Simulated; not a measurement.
# TiTc: restoring forces

Aim: deform TiTc (atom 2 (Tc) moved by (0.000, 0.000, 0.080) Å) and compute stress, forces and field gradients with LAPW and all-electron datasets made for the crystal.

Program: an electronic-structure code. Level of theory: DFT PBE, scalar-relativistic. These are calculated values, not measurements.

## Step 1: The structure to begin with

It takes space group Pm-3m (No. 221, cubic). Conventional cell: a = 3.110 Å, b = 3.110 Å, c = 3.110 Å, α = 90.00°, β = 90.00°, γ = 90.00°. Ti (site symmetry m-3m) is surrounded by 8 Tc at 2.69 Å. Around Tc (site symmetry m-3m) lie 8 Ti at 2.69 Å.

Structure file:

```cif
data_structure
_symmetry_space_group_name_H-M 'Pm-3m'
_symmetry_Int_Tables_number 221
_cell_length_a 3.1100
_cell_length_b 3.1100
_cell_length_c 3.1100
_cell_angle_alpha 90.000
_cell_angle_beta 90.000
_cell_angle_gamma 90.000
_cell_volume 30.08
loop_
_atom_site_label
_atom_site_type_symbol
_atom_site_symmetry_multiplicity
_atom_site_Wyckoff_symbol
_atom_site_fract_x
_atom_site_fract_y
_atom_site_fract_z
_atom_site_occupancy
Ti1 Ti 1 b 0.50000 0.50000 0.50000 1
Tc1 Tc 1 a 0.00000 0.00000 0.00000 1
```

The file gives the conventional cell by its symmetry; the runs use the cell typed in the input.

Atoms are numbered in the order of the input: Ti1, Tc2.

## Step 2: After the deformation

Space group Pm-3m before, P4mm after.

## Step 3: Full-potential LAPW

File input.yaml:

```yaml
crystal:
  lattice:
    - [3.11, 0.0, 0.0]
    - [0.0, 3.11, 0.0]
    - [0.0, 0.0, 3.11]
  atoms:
    - { symbol: Ti, position: [0.5, 0.5, 0.5] }
    - { symbol: Tc, position: [0.0, 0.0, 0.0257234727] }
kpoints:
  mp_grid: { grid: [12, 12, 12] }
scf:
  occupations: { method: fermi_dirac, width: 0.05 }
hamiltonian:
  xc: pbe
  pseudopotentials: { kind: all_electron, lapw: { basis_error: 0.001 } }
output:
  forces: true
  stress: true
  eigenvalues: true
```

What it wrote, cut to the lines that bear on the results:

```text
LAPW: plane waves up to 8.387 Å⁻¹, error target 1.0e-3 eV per atom; small_component_spin mean_spin; Ti in spheres of 1.310 Å, 12 of its electrons in bands, Dirac shells []; Tc in spheres of 1.338 Å, 31 of its electrons in bands, Dirac shells []
[...]
Pseudopotentials: kind: all_electron
Pseudopotential: Ti, LAPW, valence charge 12, Koelling and Harmon's equation, gaussian nucleus
Pseudopotential: Tc, LAPW, valence charge 31, Koelling and Harmon's equation, gaussian nucleus
Functional definition: PBE
[...]
Crystal: 2 atoms, lattice volume = 30.080 Å³
Basis set: ecut = 268.01701099587973 eV, 305 PW (Γ), exchange–correlation at level 2
Bands: 26, of which v1, the nominal top of the filled ones, is band 22 counted from 1 (21 counted from 0)
Symmetry: 8 space group operations
Space group: P4mm (ITA 99), of the structure as read, at distance tolerance 3.1e-5 Å
k-points: 196 of 1728 (time reversal used)
[...]
SCF iter   1: F=—  HF=-139861.244514 eV  |F-HF|=—  |Δ(HF+E_count)|=         —  Δρ=5.35e-2  dr2=1.46e0  ethr=3.39e-3  ⟨swp⟩=2.0  Hψ=32366  notcnv=0
[...]
the basis was enlarged: its passes take 276.0 KiB over the memory plan, 1 of 1 planned eigensolver slots
[...]
SCF iter  11: F=-139860.635378 eV  HF=-139860.635378 eV  |F-HF|=6.34e-9  |Δ(HF+E_count)|=   3.72e-8  Δρ=3.09e-6  dr2=3.23e-9  ethr=5.75e-10  ⟨swp⟩=2.0  Hψ=15643  notcnv=0
[...]
SCF converged after 11 iterations
Free energy (F): -139860.635378 eV
[...]
E sigma→0 (E₀):  -139860.628381 eV
Entropy (-TS):   -0.013993 eV (-6.997 meV/atom)
Fermi energy:    19.380868 eV
[...]
--- Forces (eV/Å), atoms counted from 1 ---
  atom   1  Ti    -0.00000000     0.00000000     0.62942811
  atom   2  Tc     0.00000000     0.00000000    -0.62943441
[...]
--- Stress (GPa, compression-positive) ---
       -0.451841       0.000000      -0.000000
        0.000000      -0.451841       0.000000
       -0.000000       0.000000      -0.994168
  P = ⅓ Tr σ = -0.6326 GPa (-6.326 kbar)
--- Band table (eV; the first three rows and the last of 196) ---
[...]
```

It took 90 s on 1 thread, shared host.

In short: pressure -0.63 GPa; no gap; largest force 0.629 eV/Å.

## Step 4: Datasets made for this crystal

input.yaml, as its differences from that of step 3:

```diff
@@ -14,3 +14,3 @@
   xc: pbe
-  pseudopotentials: { kind: all_electron, lapw: { basis_error: 0.001 } }
+  pseudopotentials: { kind: all_electron, datasets: crystal }
 output:
@@ -19 +19,2 @@
   eigenvalues: true
+  efg: { contact_densities: true }
```

What it wrote, cut to the lines that bear on the results:

```text
[...]
band count auto-derived: 21 (N_el = 27.0; filled up to band 14; 18 by the electrons, moments and atoms)
Tc: output.efg is read without spin–orbit coupling, which moves field gradients at and beside such atoms by some per cent and up to a factor of two; PAW files take it under magnetization.noncollinear and magnetization.spin_orbit
[...]
Pseudopotentials: kind: all_electron
Pseudopotential: Ti, paw, valence charge 12, recommended cutoff 280 eV (normal), Koelling and Harmon's equation, gaussian nucleus
Pseudopotential: Tc, paw, valence charge 15, recommended cutoff 280 eV (normal), Koelling and Harmon's equation, gaussian nucleus
Functional definition: PBE
[...]
Crystal: 2 atoms, lattice volume = 30.080 Å³
Basis set: ecut = 280 eV, 341 PW (Γ), exchange–correlation on 36×36×36 points (8 copies of the dense FFT grid, shifted against one another)
[...]
  atom   1  Ti    -0.00000000     0.00000000     0.62937131
  atom   2  Tc     0.00000000     0.00000000    -0.62939361
[...]
--- Stress (GPa, compression-positive) ---
       -0.448808       0.000000      -0.000000
        0.000000      -0.448808       0.000000
        0.000000       0.000000      -0.991011
  P = ⅓ Tr σ = -0.6295 GPa (-6.295 kbar)
--- PAW observables at the nuclei: V_zz in 10²¹ V/m², potentials from the cell's mean, atoms counted from 1 ---
  atom   1  Ti V_zz =    +0.075398   η = 0.0000   by run symmetry: allowed
            electrostatic potential = -2537.305108 V   contact ρ = 56839.649697 e/Å³
  atom   2  Tc V_zz =    +0.070839   η = 0.0000   by run symmetry: allowed
            electrostatic potential = -6578.329921 V   contact ρ = 655316.568274 e/Å³
--- Band table (eV; the first three rows and the last of 196) ---
  k-point 0: bands = ["-46.6718", "-36.8764", "-18.6792", "-18.6792", "-18.6779", "-13.0357", "-13.0325", "-13.0325", "13.0038", "15.4481", "15.4783", "19.1265", "19.1657", "19.1657", "21.8849", "21.9576", "23.5749", "23.5749", "23.6229"]
[...]
```

It took 45 s on 1 thread, shared host.

Result: pressure -0.63 GPa; no gap; largest force 0.629 eV/Å; Vzz Ti1 0.08 (η = 0.00), Tc2 0.07 (η = 0.00) (10²¹ V/m²).

## Step 5: Side by side

Stress (GPa, compression positive):

```csv
method,xx,yy,zz,yz,xz,xy
LAPW,-0.45,-0.45,-0.99,0.00,0.00,0.00
crystal datasets,-0.45,-0.45,-0.99,0.00,0.00,0.00
```

Forces (eV/Å):

```csv
atom,LAPW x,LAPW y,LAPW z,crystal datasets x,crystal datasets y,crystal datasets z
Ti1,0.000,0.000,0.629,0.000,0.000,0.629
Tc2,0.000,0.000,-0.629,0.000,0.000,-0.629
```

```
          method  pressure (GPa)  largest force (eV/Å)  Vzz Ti1 (10²¹ V/m²)  Vzz Tc2 (10²¹ V/m²)  SCF cycles, all passes  time
            LAPW           -0.63                 0.629                    –                    –                      11  90 s
crystal datasets           -0.63                 0.629                 0.08                 0.07                      10  45 s
```

## Step 6: What came out

| quantity | value |
| --- | --- |
| pressure | LAPW -0.63, crystal datasets -0.63 GPa |
| largest shear or deviatoric stress (LAPW) | 0.36 GPa |
| force on Tc2 along the move | -0.629 eV/Å |

In words: The force on Tc2 points against the move, a stiffness of 7.87 eV/Å² with all periodic images moving together. No run of the undeformed cell stands beside it, so the pressure holds what the given cell had before the change. Crystal datasets: stress within 0.01 GPa of LAPW, forces within 1 meV/Å.
